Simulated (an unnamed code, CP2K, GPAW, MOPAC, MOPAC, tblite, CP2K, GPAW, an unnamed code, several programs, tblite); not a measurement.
# MgBr2: cheap methods against density-functional theory

Aim: run MgBr2 through methods of unlike cost and see what each gets.

The COD entry's cell or inner coordinates are ideal or old and differ from later refinements, so a difference from it is no clean test against experiment.

Method: no spin polarisation, static lattice; gaps from single points on the cell relaxed beforehand with r²SCAN+rVV10, in MOPAC, tblite, CP2K, GPAW, the unnamed code (versions at each run).

## (1) The starting structure

Symmetry: P-3m1, No. 164, trigonal system. Conventional cell: a = 3.827 Å, b = 3.827 Å, c = 6.270 Å, α = 90.00°, β = 90.00°, γ = 120.00°. Mg (site symmetry -3m) has 6 Br at 2.67 Å as nearest neighbours. Br (site symmetry 3m) has 3 Mg at 2.67 Å as nearest neighbours.

Coordinates:

```xyz
3
Lattice="3.8272 0.0000 0.0000 -1.9136 3.3145 0.0000 0.0000 0.0000 6.2705" Properties=species:S:1:pos:R:3 pbc="T T T"
Mg    0.0000    0.0000    0.0000
Br    0.0000    2.2097    1.4999
Br    1.9136    1.1048    4.7706
```

## (2) PM6 (semi-empirical, MOPAC 23.2.5)

The gap of PM6 and PM7 is a difference of Hartree-Fock-like orbital energies, with no screening; it often comes out too large, and it hangs on the parameters.

The input, run.mop:

```
PM6 1SCF GRADIENTS AUX(PRECISION=6) THREADS=1
crystal as a cluster of 3x3x2 conventional cells

Mg 0.000000 1 0.000000 1 0.000000 1
Br -0.000000 1 2.209651 1 1.499887 1
Br 1.913614 1 1.104826 1 4.770581 1
Mg 0.000000 1 0.000000 1 6.270469 1
Br -0.000000 1 2.209651 1 7.770356 1
Br 1.913614 1 1.104826 1 11.041050 1
Mg -1.913614 1 3.314477 1 0.000000 1
Br -1.913614 1 5.524128 1 1.499887 1
Br -0.000000 1 4.419302 1 4.770581 1
Mg -1.913614 1 3.314477 1 6.270469 1
Br -1.913614 1 5.524128 1 7.770356 1
Br -0.000000 1 4.419302 1 11.041050 1
Mg -3.827228 1 6.628954 1 0.000000 1
Br -3.827228 1 8.838605 1 1.499887 1
Br -1.913614 1 7.733779 1 4.770581 1
Mg -3.827228 1 6.628954 1 6.270469 1
Br -3.827228 1 8.838605 1 7.770356 1
Br -1.913614 1 7.733779 1 11.041050 1
Mg 3.827228 1 0.000000 1 0.000000 1
Br 3.827228 1 2.209651 1 1.499887 1
Br 5.740842 1 1.104826 1 4.770581 1
Mg 3.827228 1 0.000000 1 6.270469 1
Br 3.827228 1 2.209651 1 7.770356 1
Br 5.740842 1 1.104826 1 11.041050 1
Mg 1.913614 1 3.314477 1 0.000000 1
Br 1.913614 1 5.524128 1 1.499887 1
Br 3.827228 1 4.419302 1 4.770581 1
Mg 1.913614 1 3.314477 1 6.270469 1
Br 1.913614 1 5.524128 1 7.770356 1
Br 3.827228 1 4.419302 1 11.041050 1
Mg -0.000000 1 6.628954 1 0.000000 1
Br -0.000000 1 8.838605 1 1.499887 1
Br 1.913614 1 7.733779 1 4.770581 1
Mg -0.000000 1 6.628954 1 6.270469 1
Br -0.000000 1 8.838605 1 7.770356 1
Br 1.913614 1 7.733779 1 11.041050 1
Mg 7.654456 1 0.000000 1 0.000000 1
Br 7.654456 1 2.209651 1 1.499887 1
Br 9.568071 1 1.104826 1 4.770581 1
Mg 7.654456 1 0.000000 1 6.270469 1
Br 7.654456 1 2.209651 1 7.770356 1
Br 9.568071 1 1.104826 1 11.041050 1
Mg 5.740842 1 3.314477 1 0.000000 1
Br 5.740842 1 5.524128 1 1.499887 1
Br 7.654456 1 4.419302 1 4.770581 1
Mg 5.740842 1 3.314477 1 6.270469 1
Br 5.740842 1 5.524128 1 7.770356 1
Br 7.654456 1 4.419302 1 11.041050 1
Mg 3.827228 1 6.628954 1 0.000000 1
Br 3.827228 1 8.838605 1 1.499887 1
Br 5.740842 1 7.733779 1 4.770581 1
Mg 3.827228 1 6.628954 1 6.270469 1
Br 3.827228 1 8.838605 1 7.770356 1
Br 5.740842 1 7.733779 1 11.041050 1
Tv 11.481685 1 0.000000 1 0.000000 1
Tv -5.740842 1 9.943431 1 0.000000 1
Tv 0.000000 1 0.000000 1 12.540938 1
```

Run with:

```sh
$ mopac run.mop
```

Log, shortened:

```text
[...]
           Empirical Formula: Mg18 Br36  =    54 atoms
[...]
     SCF FIELD WAS ACHIEVED
[...]
                                                       MOPAC v23.2.5 Linux
          FINAL HEAT OF FORMATION =      -2333.59833 KCAL/MOL =   -9763.77543 KJ/MOL
          H.o.F. per unit cell    =       -129.64435 KCAL, for 18 unit cells, unit cell = Mg1 Br2
          GRADIENT NORM           =         67.02030          =       9.12031 PER ATOM
          IONIZATION POTENTIAL    =          9.440382 EV
          HOMO LUMO ENERGIES (EV) =         -9.440 -3.262
          NO. OF FILLED LEVELS    =        144
          MOLECULAR WEIGHT        =       3314.0340         POINT GROUP:  C1
          VOLUME OF UNIT CELL     =       1431.766 CUBIC ANGSTROMS
          DENSITY                 =          3.844 GRAMS/CC
                              A   =         11.482 ANGSTROMS
                              B   =         11.482 ANGSTROMS
                              C   =         12.541 ANGSTROMS
[...]
                             CARTESIAN COORDINATES
   1   Mg        0.000000000     0.000000000     0.000000000
   2   Br       -0.000000000     2.209651000     1.499887000
   3   Br        1.913614000     1.104826000     4.770581000
   4   Mg        0.000000000     0.000000000     6.270469000
   5   Br       -0.000000000     2.209651000     7.770356000
   6   Br        1.913614000     1.104826000    11.041050000
   7   Mg       -1.913614000     3.314477000     0.000000000
   8   Br       -1.913614000     5.524128000     1.499887000
   9   Br       -0.000000000     4.419302000     4.770581000
  10   Mg       -1.913614000     3.314477000     6.270469000
  11   Br       -1.913614000     5.524128000     7.770356000
  12   Br       -0.000000000     4.419302000    11.041050000
  13   Mg       -3.827228000     6.628954000     0.000000000
[...]
              NET ATOMIC CHARGES AND DIPOLE CONTRIBUTIONS
  ATOM NO.   TYPE          CHARGE      No. of ELECS.   s-Pop       p-Pop       d-Pop
    1         Mg           0.874972        1.1250     0.79335     0.33168
    2         Br          -0.437490        7.4375     1.97759     5.45489     0.00501
    3         Br          -0.437472        7.4375     1.97759     5.45487     0.00501
    4         Mg           0.874973        1.1250     0.79335     0.33168
    5         Br          -0.437490        7.4375     1.97759     5.45489     0.00501
    6         Br          -0.437472        7.4375     1.97759     5.45487     0.00501
    7         Mg           0.874971        1.1250     0.79334     0.33169
    8         Br          -0.437483        7.4375     1.97759     5.45488     0.00501
    9         Br          -0.437466        7.4375     1.97759     5.45486     0.00501
   10         Mg           0.874972        1.1250     0.79334     0.33169
   11         Br          -0.437484        7.4375     1.97759     5.45488     0.00501
   12         Br          -0.437466        7.4375     1.97759     5.45486     0.00501
[...]
 * JOB ENDED NORMALLY *
[...]
```

It took 9.4 s on 1 thread of Arm Neoverse N1, shared host; peak memory 0.05 GiB.

Gap 6.18 eV. The 54 atoms of the cluster fold only a few k-points onto the zone centre, so gap and energy may not be converged in the cluster's size.

## (3) PM7 (semi-empirical, MOPAC 23.2.5)

The input, run.mop:

```
PM7 1SCF GRADIENTS AUX(PRECISION=6) THREADS=1
crystal as a cluster of 3x3x2 conventional cells

Mg 0.000000 1 0.000000 1 0.000000 1
Br -0.000000 1 2.209651 1 1.499887 1
Br 1.913614 1 1.104826 1 4.770581 1
Mg 0.000000 1 0.000000 1 6.270469 1
Br -0.000000 1 2.209651 1 7.770356 1
Br 1.913614 1 1.104826 1 11.041050 1
Mg -1.913614 1 3.314477 1 0.000000 1
Br -1.913614 1 5.524128 1 1.499887 1
Br -0.000000 1 4.419302 1 4.770581 1
Mg -1.913614 1 3.314477 1 6.270469 1
Br -1.913614 1 5.524128 1 7.770356 1
Br -0.000000 1 4.419302 1 11.041050 1
Mg -3.827228 1 6.628954 1 0.000000 1
Br -3.827228 1 8.838605 1 1.499887 1
Br -1.913614 1 7.733779 1 4.770581 1
Mg -3.827228 1 6.628954 1 6.270469 1
Br -3.827228 1 8.838605 1 7.770356 1
Br -1.913614 1 7.733779 1 11.041050 1
Mg 3.827228 1 0.000000 1 0.000000 1
Br 3.827228 1 2.209651 1 1.499887 1
Br 5.740842 1 1.104826 1 4.770581 1
Mg 3.827228 1 0.000000 1 6.270469 1
Br 3.827228 1 2.209651 1 7.770356 1
Br 5.740842 1 1.104826 1 11.041050 1
Mg 1.913614 1 3.314477 1 0.000000 1
Br 1.913614 1 5.524128 1 1.499887 1
Br 3.827228 1 4.419302 1 4.770581 1
Mg 1.913614 1 3.314477 1 6.270469 1
Br 1.913614 1 5.524128 1 7.770356 1
Br 3.827228 1 4.419302 1 11.041050 1
Mg -0.000000 1 6.628954 1 0.000000 1
Br -0.000000 1 8.838605 1 1.499887 1
Br 1.913614 1 7.733779 1 4.770581 1
Mg -0.000000 1 6.628954 1 6.270469 1
Br -0.000000 1 8.838605 1 7.770356 1
Br 1.913614 1 7.733779 1 11.041050 1
Mg 7.654456 1 0.000000 1 0.000000 1
Br 7.654456 1 2.209651 1 1.499887 1
Br 9.568071 1 1.104826 1 4.770581 1
Mg 7.654456 1 0.000000 1 6.270469 1
Br 7.654456 1 2.209651 1 7.770356 1
Br 9.568071 1 1.104826 1 11.041050 1
Mg 5.740842 1 3.314477 1 0.000000 1
Br 5.740842 1 5.524128 1 1.499887 1
Br 7.654456 1 4.419302 1 4.770581 1
Mg 5.740842 1 3.314477 1 6.270469 1
Br 5.740842 1 5.524128 1 7.770356 1
Br 7.654456 1 4.419302 1 11.041050 1
Mg 3.827228 1 6.628954 1 0.000000 1
Br 3.827228 1 8.838605 1 1.499887 1
Br 5.740842 1 7.733779 1 4.770581 1
Mg 3.827228 1 6.628954 1 6.270469 1
Br 3.827228 1 8.838605 1 7.770356 1
Br 5.740842 1 7.733779 1 11.041050 1
Tv 11.481685 1 0.000000 1 0.000000 1
Tv -5.740842 1 9.943431 1 0.000000 1
Tv 0.000000 1 0.000000 1 12.540938 1
```

Run with:

```sh
$ mopac run.mop
```

Log, shortened:

```text
[...]
           Empirical Formula: Mg18 Br36  =    54 atoms
[...]
     SCF FIELD WAS ACHIEVED
[...]
                                                       MOPAC v23.2.5 Linux
          FINAL HEAT OF FORMATION =      -2280.37127 KCAL/MOL =   -9541.07337 KJ/MOL
          H.o.F. per unit cell    =       -126.68729 KCAL, for 18 unit cells, unit cell = Mg1 Br2
          GRADIENT NORM           =        282.28645          =       38.41432 PER ATOM
          IONIZATION POTENTIAL    =          9.916544 EV
          HOMO LUMO ENERGIES (EV) =         -9.917 -2.057
          NO. OF FILLED LEVELS    =        144
          MOLECULAR WEIGHT        =       3314.0340         POINT GROUP:  C1
          VOLUME OF UNIT CELL     =       1431.766 CUBIC ANGSTROMS
          DENSITY                 =          3.844 GRAMS/CC
                              A   =         11.482 ANGSTROMS
                              B   =         11.482 ANGSTROMS
                              C   =         12.541 ANGSTROMS
[...]
              NET ATOMIC CHARGES AND DIPOLE CONTRIBUTIONS
  ATOM NO.   TYPE          CHARGE      No. of ELECS.   s-Pop       p-Pop       d-Pop
    1         Mg           0.909209        1.0908     0.66289     0.42790
    2         Br          -0.454604        7.4546     1.95066     5.50212     0.00182
    3         Br          -0.454605        7.4546     1.95066     5.50212     0.00182
    4         Mg           0.909209        1.0908     0.66289     0.42790
    5         Br          -0.454604        7.4546     1.95066     5.50212     0.00182
    6         Br          -0.454605        7.4546     1.95066     5.50212     0.00182
    7         Mg           0.909208        1.0908     0.66289     0.42790
    8         Br          -0.454604        7.4546     1.95066     5.50212     0.00182
    9         Br          -0.454605        7.4546     1.95066     5.50212     0.00182
   10         Mg           0.909208        1.0908     0.66289     0.42790
   11         Br          -0.454604        7.4546     1.95066     5.50212     0.00182
   12         Br          -0.454605        7.4546     1.95066     5.50212     0.00182
[...]
 * JOB ENDED NORMALLY *
[...]
```

Wall time 10 s (1 thread of Arm Neoverse N1, shared host); peak memory 0.05 GiB.

Gap 7.86 eV. The 54 atoms of the cluster fold only a few k-points onto the zone centre, so gap and energy may not be converged in the cluster's size.

Further single points at scaled volumes (the reference cell, shape and fractional coordinates held; logs not shown):

```csv
volume (Å³/atom),"energy (meV/atom, from the lowest)"
23.33,235.0
24.92,94.7
26.51,23.8
28.11,0.0
29.70,6.7
```

A third-order Birch-Murnaghan fit gives V₀ = 28.46 Å³ an atom and B₀ = 50 GPa, with shape and fractional coordinates held. In a layered crystal such scaling stretches the stiff bonds within the layers too, so it hides the weak binding between them.

## (4) GFN1-xTB (tight binding, tblite 0.8.0)

The input, run.py:

```python
import json
from ase import Atoms
from ase.build import make_supercell
from ase.units import Bohr, GPa, Hartree
from tblite.interface import Calculator

atoms = Atoms(['Mg', 'Br', 'Br'],
              cell=[[3.827228, 0.0, 0.0], [-1.913614, 3.314477, -0.0], [0.0, -0.0, 6.270469]],
              scaled_positions=[[-0.0, 0.0, 0.0], [0.333333, 0.666667, 0.239199], [0.666667, 0.333333, 0.760801]],
              pbc=True)
cluster = make_supercell(atoms, [[3, 0, 0], [0, 3, 0], [0, 0, 2]])
calc = Calculator('GFN1-xTB', cluster.numbers, cluster.positions / Bohr, lattice=cluster.cell[:] / Bohr, periodic=cluster.pbc)
calc.set('temperature', 0.02 / Hartree)
calc.set('max-iter', 150)
res = calc.singlepoint()
levels = res.get('orbital-energies') * Hartree
nv = round(res.get('orbital-occupations').sum() / 2)
cells = len(cluster) // len(atoms)
out = {'energy_per_cell': res.get('energy') * Hartree / cells, 'homo': levels[nv - 1], 'lumo': levels[nv],
       'stress': (-res.get('virial') * Hartree / cluster.get_volume() / GPa).tolist(), 'charges': res.get('charges')[:len(atoms)].tolist(), 'electrons': 2 * nv / cells}
json.dump(out, open('results.json', 'w'))
for key, value in out.items():
    print(key, value)
```

Run with:

```sh
$ python run.py
```

Log:

```text
------------------------------------------------------------
  cycle        total energy    energy error   density error
------------------------------------------------------------
      1     -151.6641748452  -1.5146791E+02   7.2303479E-01
      2     -154.2046581090  -2.5404833E+00   3.0984256E-01
      3     -154.6405212399  -4.3586313E-01   2.7794057E-01
      4     -155.1592031516  -5.1868191E-01   4.4079557E-02
      5     -155.2017924386  -4.2589287E-02   3.5036161E-03
      6     -155.2020663032  -2.7386456E-04   2.3131958E-04
      7     -155.2020668677  -5.6451469E-07   1.2132391E-04
      8     -155.2020670541  -1.8644280E-07   8.9833242E-05
      9     -155.2020672380  -1.8389511E-07   1.4471118E-06
------------------------------------------------------------

energy_per_cell -234.6257424107305
homo -11.231453972107014
lumo -8.358531942755773
stress [[2.6026618507560033, -2.1092328722744186e-05, 1.8844020237972442e-05], [-2.109232872277109e-05, 2.60263240892212, -1.2021127851075168e-05], [1.884402023802324e-05, -1.2021127851065505e-05, -1.3926904038648416]]
charges [0.35772689440321825, -0.17886445343296783, -0.17886484721270696]
electrons 16.0
```

Hardware: 1 thread of Arm Neoverse N1, shared host.

Gap 2.87 eV; pressure 1.3 GPa. The 54 atoms of the cluster fold only a few k-points onto the zone centre, so gap and energy may not be converged in the cluster's size.

Further single points at scaled volumes (the reference cell, shape and fractional coordinates held; logs not shown):

```csv
volume (Å³/atom),"energy (meV/atom, from the lowest)"
23.33,91.7
24.92,28.5
26.51,1.8
28.11,0.0
29.70,15.6
```

A third-order Birch-Murnaghan fit gives V₀ = 27.42 Å³ an atom and B₀ = 35 GPa, with shape and fractional coordinates held. In a layered crystal such scaling stretches the stiff bonds within the layers too, so it hides the weak binding between them.

## (5) GFN2-xTB (tight binding, tblite 0.8.0)

The input, run.py:

```python
import json
from ase import Atoms
from ase.build import make_supercell
from ase.units import Bohr, GPa, Hartree
from tblite.interface import Calculator

atoms = Atoms(['Mg', 'Br', 'Br'],
              cell=[[3.827228, 0.0, 0.0], [-1.913614, 3.314477, -0.0], [0.0, -0.0, 6.270469]],
              scaled_positions=[[-0.0, 0.0, 0.0], [0.333333, 0.666667, 0.239199], [0.666667, 0.333333, 0.760801]],
              pbc=True)
cluster = make_supercell(atoms, [[3, 0, 0], [0, 3, 0], [0, 0, 2]])
calc = Calculator('GFN2-xTB', cluster.numbers, cluster.positions / Bohr, lattice=cluster.cell[:] / Bohr, periodic=cluster.pbc)
calc.set('temperature', 0.02 / Hartree)
calc.set('max-iter', 150)
res = calc.singlepoint()
levels = res.get('orbital-energies') * Hartree
nv = round(res.get('orbital-occupations').sum() / 2)
cells = len(cluster) // len(atoms)
out = {'energy_per_cell': res.get('energy') * Hartree / cells, 'homo': levels[nv - 1], 'lumo': levels[nv],
       'stress': (-res.get('virial') * Hartree / cluster.get_volume() / GPa).tolist(), 'charges': res.get('charges')[:len(atoms)].tolist(), 'electrons': 2 * nv / cells}
json.dump(out, open('results.json', 'w'))
for key, value in out.items():
    print(key, value)
```

Run with:

```sh
$ python run.py
```

Log:

```text
------------------------------------------------------------
  cycle        total energy    energy error   density error
------------------------------------------------------------
      1     -151.7826494025  -1.5191501E+02   6.6274395E-01
      2     -159.0755895854  -7.2929402E+00   8.7531389E-01
      3     -158.0564769142   1.0191127E+00   9.9783772E-01
      4     -160.1539201466  -2.0974432E+00   4.4079452E-01
      5     -158.6922212391   1.4616989E+00   4.0738920E-01
      6     -159.5925252360  -9.0030400E-01   3.1818369E-01
      7     -160.1204193347  -5.2789410E-01   2.0437234E-01
      8     -160.5277736407  -4.0735431E-01   2.1621313E-03
      9     -160.5277942846  -2.0643876E-05   1.1276044E-03
     10     -160.5277956401  -1.3555420E-06   1.0157712E-03
     11     -160.5277840588   1.1581331E-05   1.5534508E-03
     12     -160.5277948494  -1.0790542E-05   1.3637223E-03
     13     -160.5278121343  -1.7284987E-05   6.2764381E-04
     14     -160.5278152982  -3.1638324E-06   3.5285471E-04
     15     -160.5278162983  -1.0000977E-06   1.8910623E-04
     16     -160.5278165168  -2.1850289E-07   1.2434247E-04
     17     -160.5278166532  -1.3641912E-07   4.4265597E-05
     18     -160.5278166634  -1.0227467E-08   2.9657374E-05
     19     -160.5278166699  -6.4650578E-09   1.3622408E-05
------------------------------------------------------------

energy_per_cell -242.6769103918482
homo -12.961225405765248
lumo -7.4198136946036275
stress [[2.174291321853883, -0.00012831948017602533, 2.3732864867439956e-05], [-0.00012831948017599573, 2.1741379678386883, -1.755255448863732e-05], [2.3732864867399806e-05, -1.7552554488569603e-05, -1.5072104488934759]]
charges [0.4571854792172467, -0.22860151724717068, -0.22859553632816473]
electrons 16.0
```

Gap 5.54 eV; pressure 0.9 GPa. The 54 atoms of the cluster fold only a few k-points onto the zone centre, so gap and energy may not be converged in the cluster's size.

Further single points at scaled volumes (the reference cell, shape and fractional coordinates held; logs not shown):

```csv
volume (Å³/atom),"energy (meV/atom, from the lowest)"
23.33,67.6
24.92,21.3
26.51,1.1
28.11,0.0
29.70,13.7
```

A third-order Birch-Murnaghan fit gives V₀ = 27.38 Å³ an atom and B₀ = 29 GPa, with shape and fractional coordinates held. In a layered crystal such scaling stretches the stiff bonds within the layers too, so it hides the weak binding between them.

(Continued in part 2 of 2.)
